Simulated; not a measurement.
# Se: stress in a strained cell

Se is deformed so: zz strain of -2 %. What stress and forces result, by LAPW, PAW and all-electron datasets made for the crystal?

Method: DFT PBEsol, scalar-relativistic.

### Step 1. The structure to begin with

Symmetry: R-3, No. 148, trigonal system. Conventional cell: a = 11.362 Å, b = 11.362 Å, c = 4.429 Å, α = 90.00°, β = 90.00°, γ = 120.00°. Around Se (site symmetry 1) lie 2 Se at 2.36 Å.

Coordinates:

```
CELL_PARAMETERS angstrom
5.68100 3.27993 1.47633
-5.68100 3.27993 1.47633
0.00000 -6.55985 1.47633
ATOMIC_POSITIONS crystal
Se 0.28066 0.16251 0.91818
Se 0.91818 0.28066 0.16251
Se 0.16251 0.91818 0.28066
Se 0.71934 0.83749 0.08182
Se 0.08182 0.71934 0.83749
Se 0.83749 0.08182 0.71934
```

Atoms are numbered in the order of the input: Se1, Se2, Se3, Se4, Se5, Se6.

### Step 2. The deformed structure

Space group R-3 before, R-3 after.

### Step 3. Full-potential LAPW

File input.yaml:

```yaml
crystal:
  lattice:
    - [5.6809998619, 3.2799267995, 1.4468034]
    - [-5.6809998619, 3.2799267995, 1.4468034]
    - [0.0, -6.5598535991, 1.4468034]
  atoms:
    - { symbol: Se, position: [0.28066, 0.16251, 0.91818] }
    - { symbol: Se, position: [0.91818, 0.28066, 0.16251] }
    - { symbol: Se, position: [0.16251, 0.91818, 0.28066] }
    - { symbol: Se, position: [0.71934, 0.83749, 0.08182] }
    - { symbol: Se, position: [0.08182, 0.71934, 0.83749] }
    - { symbol: Se, position: [0.83749, 0.08182, 0.71934] }
kpoints:
  mp_grid: { grid: [6, 6, 6] }
  band_path:
    path:
      - [0.0, 0.0, 0.0]
      - [0.5, 0.0, 0.0]
      - [0.5, -0.5, 0.5]
      - [0.1990961096, -0.8009038904, 0.1990961096]
      - [0.1990961096, 0.1990961096, 0.1990961096]
      - [0.0, 0.0, 0.0]
      - [0.5, -0.5, 0.0]
    npoints: 5
scf:
  occupations: { method: fermi_dirac, width: 0.01 }
hamiltonian:
  xc: pbesol
  pseudopotentials: { kind: all_electron, lapw: { basis_error: 0.001 } }
output:
  forces: true
  stress: true
  eigenvalues: true
```

Run with:

```
$ dft run input.yaml --threads 2 --pin off --max-ram 8192MiB --backend cpu --events-out ev --progress --plain --runs-dir out
```

The program printed:

```text
LAPW: plane waves up to 9.391 Å⁻¹, error target 1.0e-3 eV per atom; small_component_spin mean_spin; Se in spheres of 1.173 Å, 24 of its electrons in bands, Dirac shells []
Engine: dft
Pseudopotentials: kind: all_electron
Pseudopotential: Se, LAPW, valence charge 24, Koelling and Harmon's equation, gaussian nucleus
Functional definition: PBEsol
  exchange = pbesol_x
  correlation = pbesol_c
Crystal: 6 atoms, lattice volume = 161.752 Å³
Basis set: ecut = 336.0083166209212 eV, 2243 PW (Γ), FFT grids on a1+a2+a3, a2, a3, exchange–correlation at level 2
Bands: 87, of which v1, the nominal top of the filled ones, is band 72 counted from 1 (71 counted from 0)
Symmetry: 6 space group operations
Space group: R-3 (ITA 148), of the structure as read, at distance tolerance 5.4e-5 Å
k-points: 40 of 216
Non-local potential: Se, projectors of the file, none
Initial density: superposition of atomic densities (chi_scale 0.1, normalization cell)
Initial wavefunctions: plane waves of lowest kinetic energy (no species holds an atomic orbital)
Functional: x = pbesol(κ = 0.804, μ = 0.12345679012345678), c = pbesol(β = 0.046)
iter 1 solved again at ethr=4.24e-4 eV; its pass at ethr=1.00e-1 eV (dr2=6.11e-1 eV) is discarded
SCF iter   1: F=—  HF=-396484.730796 eV  |F-HF|=—  |Δ(HF+E_count)|=         —  Δρ=2.20e-2  dr2=6.08e-1  ethr=4.24e-4  ⟨swp⟩=2.3  Hψ=21512  notcnv=0
preconditioner: auto → Resta (q_TF=auto, 2.676 Å⁻¹)  ε∞=3.1  [insulator: Δε(μ)=1.227 eV  Ē_g=12.039 eV  σ=0.010 eV  W_gap=1.00  n_scr=42 (ndim 8)  ℏωp=17.5 eV  f_vac=0.187  D(μ)=0.00/eV (n_scr^D=0)  ε∞_Penn≈3.1]
SCF iter   2: F=—  HF=-396484.531636 eV  |F-HF|=—  |Δ(HF+E_count)|=   1.99e-1  Δρ=1.22e-2  dr2=2.03e-1  ethr=4.22e-4  ⟨swp⟩=2.1  Hψ=10083  notcnv=0
iter 3 solved again at ethr=3.68e-6 eV; its pass at ethr=1.41e-4 eV (dr2=5.30e-3 eV) is discarded
SCF iter   3: F=—  HF=-396484.470206 eV  |F-HF|=—  |Δ(HF+E_count)|=   6.14e-2  Δρ=1.76e-3  dr2=5.29e-3  ethr=3.68e-6  ⟨swp⟩=2.0  Hψ=17633  notcnv=0
SCF iter   4: F=—  HF=-396484.474990 eV  |F-HF|=—  |Δ(HF+E_count)|=         —  Δρ=6.33e-4  dr2=8.29e-4  ethr=3.68e-6  ⟨swp⟩=2.0  Hψ=10080  notcnv=0
the basis was enlarged: its passes take 874.7 KiB over the memory plan, 2 of 2 planned eigensolver slots
SCF iter   5: F=—  HF=-396484.474525 eV  |F-HF|=—  |Δ(HF+E_count)|=   4.65e-4  Δρ=1.93e-4  dr2=8.19e-5  ethr=5.76e-7  ⟨swp⟩=2.0  Hψ=9488  notcnv=0
SCF iter   6: F=—  HF=-396484.474558 eV  |F-HF|=—  |Δ(HF+E_count)|=   3.22e-5  Δρ=7.17e-5  dr2=1.03e-5  ethr=5.69e-8  ⟨swp⟩=3.0  Hψ=9916  notcnv=0
SCF iter   7: F=—  HF=-396484.474564 eV  |F-HF|=—  |Δ(HF+E_count)|=   6.26e-6  Δρ=2.91e-5  dr2=2.13e-6  ethr=7.18e-9  ⟨swp⟩=3.0  Hψ=9932  notcnv=0
SCF iter   8: F=—  HF=-396484.474565 eV  |F-HF|=—  |Δ(HF+E_count)|=   1.07e-6  Δρ=6.64e-6  dr2=1.13e-7  ethr=1.48e-9  ⟨swp⟩=3.0  Hψ=10032  notcnv=0
SCF iter   9: F=-396484.474565 eV  HF=-396484.474565 eV  |F-HF|=1.62e-8  |Δ(HF+E_count)|=   1.59e-7  Δρ=2.07e-6  dr2=1.12e-8  ethr=7.82e-11  ⟨swp⟩=3.0  Hψ=9993  notcnv=0
SCF 1 converged in 9 iterations: F = -396484.474565 eV  dr2 = 1.12e-8
NSCF: frozen V_eff on 31 k-points
SCF converged after 9 iterations
Free energy (F): -396484.474565 eV
Harris-Foulkes:  -396484.474565 eV  (|F-HF|=1.62e-8)
Internal energy: -396484.474565 eV  (E = F + TS)
E sigma→0 (E₀):  -396484.474565 eV
Fermi energy:    7.814091 eV
--- Per-component energies (eV) ---
  E_band       = -9866.360266
  E_kinetic    = 405844.360999
  E_xc         = -14096.745727
  E_electrostatic = -788232.089838  (all electrons and nuclei)
  E_smearing   = -0.000000  (= −TS)
  E_closure    = 0.000000  (closes the sum)
  E_atoms      = -396461.801402  (free atoms, spherical and without spin; not in F)
  Σ components = -396484.474565   (vs F -396484.474565, Δ=0.00e0)
  Basis errors (estimates in eV, not in F): energy 5.2e-4 per atom: plane waves 4.7e-4 (2.8e-4 summed), levels above the bands 0.0e0, relativity 2.1e-8, radial functions 4.3e-5, core shells 2.0e-9; eigenvalues (radial functions only) 6.3e-7; not estimated: angular momenta, meshes, grids; target (lapw.basis_error) 1.0e-3; muffin-tin radii Se 1.173 Å
--- Forces (eV/Å), atoms counted from 1 ---
  atom   1  Se     0.16756572     0.32569799     0.30085714
  atom   2  Se    -0.36584560    -0.01773282     0.30085714
  atom   3  Se     0.19827987    -0.30796517     0.30085714
  atom   4  Se    -0.16756572    -0.32569799    -0.30085714
  atom   5  Se     0.36584560     0.01773282    -0.30085714
  atom   6  Se    -0.19827987     0.30796517    -0.30085714
  max |Σ_I F_I| component: 5.55e-17 eV/Å
--- Stress (GPa, compression-positive) ---
        0.719662       0.000000      -0.000000
        0.000000       0.719662      -0.000000
       -0.000000      -0.000000       0.923146
  P = ⅓ Tr σ = 0.7875 GPa (7.875 kbar)
--- Band table (eV; the first three rows and the last of 40) ---
  k-point 0: bands = ["-200.6393", "-200.6392", "-200.6392", "-200.6389", "-200.6389", "-200.6388", "-140.4168", "-140.4158", "-140.4158", "-140.4139", "-140.4139", "-140.4129", "-140.3618", "-140.3611", "-140.3611", "-140.3599", "-140.3599", "-140.3593", "-140.1332", "-140.1331", "-140.1331", "-140.1331", "-140.1331", "-140.1330", "-40.9315", "-40.9074", "-40.9074", "-40.8764", "-40.8752", "-40.8752", "-40.8557", "-40.8557", "-40.8517", "-40.8374", "-40.8374", "-40.8055", "-40.6892", "-40.6868", "-40.6868", "-40.6833", "-40.6833", "-40.6828", "-40.6464", "-40.6448", "-40.6448", "-40.6417", "-40.6417", "-40.6401", "-40.6196", "-40.6053", "-40.6053", "-40.5870", "-40.5870", "-40.5797", "-8.6772", "-6.9192", "-6.9192", "-4.6662", "-4.6662", "-2.9221", "1.4806", "2.1786", "2.8384", "2.8384", "4.5364", "4.5364", "5.0742", "5.9327", "6.3800", "6.3800", "6.5322", "6.5322", "8.9189", "8.9189", "9.7802", "10.0222", "10.0222", "10.2487", "13.3683", "13.6364", "13.6364", "14.0630", "14.0630", "14.4493", "14.8127", "16.3973", "16.8792"]
  k-point 1: bands = ["-200.6393", "-200.6392", "-200.6392", "-200.6389", "-200.6389", "-200.6388", "-140.4168", "-140.4158", "-140.4158", "-140.4139", "-140.4139", "-140.4129", "-140.3618", "-140.3611", "-140.3611", "-140.3599", "-140.3599", "-140.3593", "-140.1332", "-140.1331", "-140.1331", "-140.1331", "-140.1331", "-140.1330", "-40.9316", "-40.9073", "-40.9072", "-40.8764", "-40.8752", "-40.8752", "-40.8557", "-40.8557", "-40.8517", "-40.8376", "-40.8374", "-40.8054", "-40.6893", "-40.6868", "-40.6868", "-40.6833", "-40.6833", "-40.6827", "-40.6464", "-40.6448", "-40.6448", "-40.6417", "-40.6417", "-40.6401", "-40.6196", "-40.6054", "-40.6053", "-40.5870", "-40.5869", "-40.5799", "-8.5967", "-6.9675", "-6.9234", "-4.6667", "-4.5709", "-2.9537", "1.6003", "2.1069", "2.5387", "2.6900", "4.1661", "4.5213", "4.6125", "6.0896", "6.1968", "6.4832", "6.7393", "6.8343", "8.6665", "8.8792", "9.5017", "10.1138", "10.2252", "10.5938", "13.2313", "13.6134", "13.9233", "14.0860", "14.6019", "14.8749", "15.8193", "16.0710", "16.5448"]
  k-point 2: bands = ["-200.6393", "-200.6392", "-200.6392", "-200.6389", "-200.6389", "-200.6388", "-140.4168", "-140.4158", "-140.4158", "-140.4139", "-140.4139", "-140.4129", "-140.3618", "-140.3611", "-140.3611", "-140.3599", "-140.3599", "-140.3593", "-140.1332", "-140.1331", "-140.1331", "-140.1331", "-140.1331", "-140.1330", "-40.9318", "-40.9072", "-40.9068", "-40.8765", "-40.8753", "-40.8751", "-40.8557", "-40.8557", "-40.8516", "-40.8379", "-40.8375", "-40.8053", "-40.6893", "-40.6869", "-40.6867", "-40.6833", "-40.6832", "-40.6827", "-40.6463", "-40.6449", "-40.6448", "-40.6416", "-40.6415", "-40.6401", "-40.6196", "-40.6056", "-40.6051", "-40.5870", "-40.5866", "-40.5802", "-8.4140", "-7.0756", "-6.9327", "-4.6659", "-4.3733", "-3.0622", "1.6740", "1.9513", "2.4971", "2.6017", "3.3526", "4.1683", "4.3216", "5.7188", "6.1940", "6.3902", "6.8275", "6.8370", "8.8823", "8.9988", "9.3285", "10.2324", "10.3441", "10.8176", "13.6013", "13.8251", "14.3260", "14.7125", "15.7173", "15.8769", "16.1870", "16.6692", "16.9187"]
  k-point 39: bands = ["-200.6393", "-200.6392", "-200.6392", "-200.6389", "-200.6389", "-200.6388", "-140.4168", "-140.4158", "-140.4158", "-140.4139", "-140.4139", "-140.4129", "-140.3618", "-140.3611", "-140.3611", "-140.3599", "-140.3599", "-140.3593", "-140.1332", "-140.1331", "-140.1331", "-140.1331", "-140.1331", "-140.1330", "-40.9316", "-40.9071", "-40.9071", "-40.8764", "-40.8754", "-40.8754", "-40.8557", "-40.8557", "-40.8516", "-40.8374", "-40.8374", "-40.8058", "-40.6891", "-40.6869", "-40.6869", "-40.6833", "-40.6833", "-40.6826", "-40.6465", "-40.6447", "-40.6447", "-40.6416", "-40.6416", "-40.6401", "-40.6203", "-40.6048", "-40.6048", "-40.5867", "-40.5867", "-40.5807", "-8.1481", "-7.1434", "-7.1434", "-4.7060", "-4.7060", "-2.3744", "1.7681", "2.1795", "2.1795", "3.1107", "3.5736", "3.5736", "3.7391", "5.6272", "5.6272", "5.8354", "5.8354", "7.3010", "8.5943", "8.5943", "9.0305", "10.7696", "11.5353", "11.5353", "13.9852", "13.9852", "14.6631", "15.9276", "16.7376", "16.8954", "16.8954", "16.9266", "16.9266"]
```

Run time: 2.2 min. Hardware: 2 threads of Arm Neoverse V2, shared host; peak memory 1 GiB.

Result: pressure 0.79 GPa; gap 1.04 eV, indirect from T to P0–P2; largest force 0.474 eV/Å.

(Part 1 of 2 ends here.)
